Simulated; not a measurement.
# C2H2SSe: a spread of methods and bases

Aim: run C2H2SSe under a spread of inputs, and see what each costs and gives.

Program: an electronic-structure code, Gaussian basis. Level of theory: the settings change from run to run. These are calculated values, not measurements.

### Step 1. The molecule

The structure was relaxed beforehand with PBE0-D4 in a triple-zeta def2 set.

SMILES `S=C1C[Se]1`, 6 atoms, charge 0, spin multiplicity 1.

Atoms are counted from 1 here; the program's logs count them from 0.

Bond lengths: S1–C2 1.588 Å, C2–C3 1.447 Å, C2–Se4 1.890 Å, C3–Se4 1.985 Å, C3–H5 1.086 Å, C3–H6 1.086 Å. Angles: S1–C2–C3 145.3°, S1–C2–Se4 143.1°, C3–C2–Se4 71.6°, C2–C3–Se4 64.6°, C2–C3–H5 118.2°, C2–C3–H6 118.2°, Se4–C3–H5 115.2°, Se4–C3–H6 115.2°, H5–C3–H6 115.5°, C2–Se4–C3 43.8°.

### Step 2. RPBE/aug-cc-pVDZ

Contents of in.yaml:

```yaml
crystal:
  periodic: [false, false, false]
  atoms:
    - {symbol: S, position_ang: [-0.373375, -2.240980, 0.373485]}
    - {symbol: C, position_ang: [-0.355994, -0.699612, -0.009333]}
    - {symbol: C, position_ang: [0.401781, 0.532399, 0.046427]}
    - {symbol: Se, position_ang: [-1.366845, 0.660280, -0.846086]}
    - {symbol: H, position_ang: [1.259848, 0.637492, -0.610542]}
    - {symbol: H, position_ang: [0.476684, 1.046321, 0.999949]}
basis:
  gaussian: {orbitals: aug-cc-pVDZ}
hamiltonian: {xc: {name: RPBE}}
```

Command:

```
$ dft run in.yaml --threads 2 --pin off --events-out ev --progress --plain --max-ram 4352MiB
```

What it wrote:

```text
Functional definition: RPBE
  name "RPBE"
  cite "Hammer, Hansen & Nørskov, Phys. Rev. B 59, 7413 (1999) doi:10.1103/PhysRevB.59.7413"
  cite "Perdew, Burke & Ernzerhof, Phys. Rev. Lett. 77, 3865 (1996) doi:10.1103/PhysRevLett.77.3865"
  parameter kappa = 0.804
  parameter beta = 0.06672455060314922
  exchange = rpbe_x(kappa = kappa, mu = beta*pi^2/3)
  correlation = pbe_c(beta = beta)
1357 factors; their error is unknown
mean field evaluation 1: about -78266.9337 eV, gradient 8.5e1 eV
mean field evaluation 2: about -78129.8433 eV, gradient 2.0e2 eV
mean field evaluation 4: about -78281.8501 eV, gradient 3.3e1 eV
mean field evaluation 8: about -78285.7137 eV, gradient 1.4e-1 eV
mean field evaluation 16: about -78285.6829 eV, gradient 1.3e-4 eV
mean field -78285.68293197 eV, -2876.9457838083 hartree, gradient 2.1e-5 eV, S^2 0.000000; 0 other end points of the search recorded, 0 dependent functions left out
reference -78285.68299742 eV, -2876.9457862135 hartree; 32, 32 occupied and 95, 95 virtual orbitals, 1357 factors
Total energy: -78285.68299742 eV, -2876.9457862135 hartree
```

Run time: 2.2 s. Hardware: 2 threads of Arm Neoverse V1, shared host.

### Step 3. B97/aug-cc-pVTZ

Options: charge +1, multiplicity 2, atoms shaken by 0.15 Å, high accuracy, the search for lower states set to off.

Contents of in.yaml:

```yaml
crystal:
  periodic: [false, false, false]
  atoms:
    - {symbol: S, position_ang: [-0.228053, -2.148836, 0.214223]}
    - {symbol: C, position_ang: [-0.591029, -0.686611, -0.087464]}
    - {symbol: C, position_ang: [0.479105, 0.865386, -0.133172]}
    - {symbol: Se, position_ang: [-1.274277, 0.517413, -0.582672]}
    - {symbol: H, position_ang: [1.171589, 0.553541, -0.476104]}
    - {symbol: H, position_ang: [0.628974, 0.959929, 1.098636]}
basis:
  gaussian: {orbitals: aug-cc-pVTZ}
total_charge: 1
magnetization: {spin_polarized: true, initial_magnetization: 1}
hamiltonian: {xc: {name: B97}}
accuracy: high
scf: {lower_state_search: off}
```

Launched as before.

What it wrote:

```text
Functional definition: B97
  name "B97"
  cite "Becke, J. Chem. Phys. 107, 8554 (1997) doi:10.1063/1.475007"
  parameter cx = 0.1943
  parameter cx0 = 0.8094
  parameter cx1 = 0.5073
  parameter cx2 = 0.7481
  parameter css0 = 0.1737
  parameter css1 = 2.3487
  parameter css2 = -2.4868
  parameter cos0 = 0.9454
  parameter cos1 = 0.7471
  parameter cos2 = -4.5961
  exchange = spin_sum(e_x_unif_s*poly(b97_u_x, cx0, cx1, cx2)) + cx*exact_x
  correlation = spin_sum(e_c_pw_same_spin*poly(b97_u_same, css0, css1, css2))
      + integral(e_c_pw_opposite_spin*poly(b97_u_opposite, cos0, cos1, cos2))
these checks for a lower state are left out or cut short: stability, starts, cluster_reference, orbital_swaps, neighbouring_geometries, increment
3561 factors; integrals over basis functions are off by at most 4.2e-9 eV
mean field evaluation 1: about -78238.3537 eV, gradient 8.5e1 eV
mean field evaluation 2: about -78133.2670 eV, gradient 1.4e2 eV
mean field evaluation 4: about -78270.1363 eV, gradient 2.1e1 eV
mean field evaluation 8: about -78272.7786 eV, gradient 3.1e-1 eV
mean field evaluation 16: about -78272.8386 eV, gradient 2.6e-3 eV
mean field evaluation 32: about -78272.8386 eV, gradient 5.4e-8 eV
mean field -78272.83862783 eV, -2876.4737643371 hartree, gradient 5.4e-8 eV, S^2 0.769964; 0 other end points of the search recorded, 0 dependent functions left out
reference -78272.83863139 eV, -2876.4737644680 hartree; 32, 31 occupied and 215, 216 virtual orbitals, 3561 factors
Total energy: -78272.83863139 eV, -2876.4737644680 hartree
Checks for a lower state left out: stability, starts, cluster_reference, orbital_swaps, neighbouring_geometries, increment
```

It took 79 s on 2 threads of Arm Neoverse V1, shared host; peak memory 1.7 GiB.

⟨S²⟩ 0.770.

### Step 4. wB97X/def2-TZVP

Options: high accuracy.

Contents of in.yaml:

```yaml
crystal:
  periodic: [false, false, false]
  atoms:
    - {symbol: S, position_ang: [-0.373375, -2.240980, 0.373485]}
    - {symbol: C, position_ang: [-0.355994, -0.699612, -0.009333]}
    - {symbol: C, position_ang: [0.401781, 0.532399, 0.046427]}
    - {symbol: Se, position_ang: [-1.366845, 0.660280, -0.846086]}
    - {symbol: H, position_ang: [1.259848, 0.637492, -0.610542]}
    - {symbol: H, position_ang: [0.476684, 1.046321, 0.999949]}
basis:
  gaussian: {orbitals: def2-TZVP}
hamiltonian: {xc: {name: wB97X}}
accuracy: high
output: {forces: true}
```

Same command.

What it wrote:

```text
Functional definition: wB97X
  name "wB97X"
  cite "Chai & Head-Gordon, J. Chem. Phys. 128, 084106 (2008) doi:10.1063/1.2834918"
  cite "Becke, J. Chem. Phys. 107, 8554 (1997) doi:10.1063/1.475007"
  parameter omega = 0.3/bohr
  parameter cx = 0.157706
  parameter cx1 = 0.726479
  parameter cx2 = 1.04760
  parameter cx3 = -5.70635
  parameter cx4 = 13.2794
  parameter css1 = -4.33879
  parameter css2 = 18.2308
  parameter css3 = -31.7430
  parameter css4 = 17.2901
  parameter cos1 = 2.37031
  parameter cos2 = -11.3995
  parameter cos3 = 6.58405
  parameter cos4 = -3.78132
  # The coefficients of nought are those of the uniform gas.
  exchange = spin_sum(e_x_unif_sr(omega)*poly(b97_u_x, 1 - cx, cx1, cx2, cx3, cx4)) + cx*exact_x_sr(omega)
      + exact_x_lr(omega)
  correlation = spin_sum(e_c_pw_same_spin*poly(b97_u_same, 1, css1, css2, css3, css4))
      + integral(e_c_pw_opposite_spin*poly(b97_u_opposite, 1, cos1, cos2, cos3, cos4))
2606 factors; integrals over basis functions are off by at most 4.6e-9 eV
383 factors; integrals over basis functions are off by at most 2.2e-9 eV
mean field evaluation 1: about -78289.4752 eV, gradient 2.7e1 eV
mean field evaluation 2: about -78289.6802 eV, gradient 2.6e1 eV
mean field evaluation 4: about -78291.2063 eV, gradient 1.9e0 eV
mean field evaluation 8: about -78291.3356 eV, gradient 2.4e-1 eV
mean field evaluation 16: about -78291.3365 eV, gradient 4.4e-4 eV
mean field evaluation 32: about -78291.3365 eV, gradient 1.3e-8 eV
mean field -78291.33653942 eV, -2877.1535500497 hartree, gradient 1.3e-8 eV, S^2 0.000000; 0 other end points of the search recorded, 0 dependent functions left out
the calculation of the forces begins
reference -78291.33653691 eV, -2877.1535499576 hartree; 32, 32 occupied and 127, 127 virtual orbitals, 2606 factors
Total energy: -78291.33653691 eV, -2877.1535499576 hartree
Atom 0 at    -0.373375    -2.240980     0.373485 Å, force     0.017951     0.183090    -0.037766 eV/Å
Atom 1 at    -0.355994    -0.699612    -0.009333 Å, force    -0.166443    -0.146065    -0.043763 eV/Å
Atom 2 at     0.401781     0.532399     0.046427 Å, force    -0.045030     0.185438    -0.069023 eV/Å
Atom 3 at    -1.366845     0.660280    -0.846086 Å, force     0.231823    -0.137827     0.147676 eV/Å
Atom 4 at     1.259848     0.637492    -0.610542 Å, force    -0.037964    -0.032470     0.040091 eV/Å
Atom 5 at     0.476684     1.046321     0.999949 Å, force    -0.000337    -0.052165    -0.037214 eV/Å
Dipole moment:     0.213195     0.403316     0.001296 e Å
```

Run time: 43 s. Hardware: 2 threads of Arm Neoverse V1, shared host; peak memory 0.96 GiB.

Largest force 0.307 eV/Å, dipole 2.19 D.

### Step 5. r2SCANh/aug-pcseg-2

Options: density fitting with cc-pVTZ-jkfit, the search for lower states set to off.

in.yaml, as its differences from that of step 4:

```diff
@@ -10,5 +10,4 @@
 basis:
-  gaussian: {orbitals: def2-TZVP}
-hamiltonian: {xc: {name: wB97X}}
-accuracy: high
-output: {forces: true}
+  gaussian: {orbitals: aug-pcseg-2, fitting: {mean_field: cc-pVTZ-jkfit}}
+hamiltonian: {xc: {name: r2SCANh}}
+scf: {lower_state_search: off}
```

Same command.

What it wrote:

```text
Functional definition: r2SCANh
  name "r2SCANh"
  cite "Bursch, Neugebauer, Ehlert & Grimme, J. Chem. Phys. 156, 134105 (2022) doi:10.1063/5.0086040"
  cite "Furness, Kaplan, Ning, Perdew & Sun, J. Phys. Chem. Lett. 11, 8208 (2020) doi:10.1021/acs.jpclett.0c02405"
  cite "Furness, Kaplan, Ning, Perdew & Sun, J. Phys. Chem. Lett. 11, 9248 (2020) doi:10.1021/acs.jpclett.0c03077"
  parent r2scan
  parameter a = 0.1
  parameter k0 = 0.174
  parameter k1 = 0.065
  parameter a1 = 4.9479
  exchange = (1 - a)*r2scan_x(k0 = k0, k1 = k1, a1 = a1) + a*exact_x
  correlation = r2scan_c
these checks for a lower state are left out or cut short: stability, starts, cluster_reference, orbital_swaps, neighbouring_geometries, increment
546 factors; integrals over basis functions are off by at most 9.2e-1 eV
mean field evaluation 1: about -78277.8337 eV, gradient 7.1e1 eV
mean field evaluation 2: about -78237.2852 eV, gradient 1.3e2 eV
mean field evaluation 4: about -78289.1850 eV, gradient 1.7e1 eV
mean field evaluation 8: about -78289.9629 eV, gradient 6.8e-2 eV
mean field evaluation 16: about -78289.9633 eV, gradient 3.1e-5 eV
mean field -78289.96326796 eV, -2877.1030832545 hartree, gradient 1.1e-6 eV, S^2 0.000000; 0 other end points of the search recorded, 0 dependent functions left out
reference -78289.96328886 eV, -2877.1030840224 hartree; 32, 32 occupied and 215, 215 virtual orbitals, 546 factors
Total energy: -78289.96328886 eV, -2877.1030840224 hartree
Checks for a lower state left out: stability, starts, cluster_reference, orbital_swaps, neighbouring_geometries, increment
```

Run time: 6 s. Hardware: 2 threads of Arm Neoverse V1, shared host; peak memory 0.37 GiB.

[end of part 1 of 2]
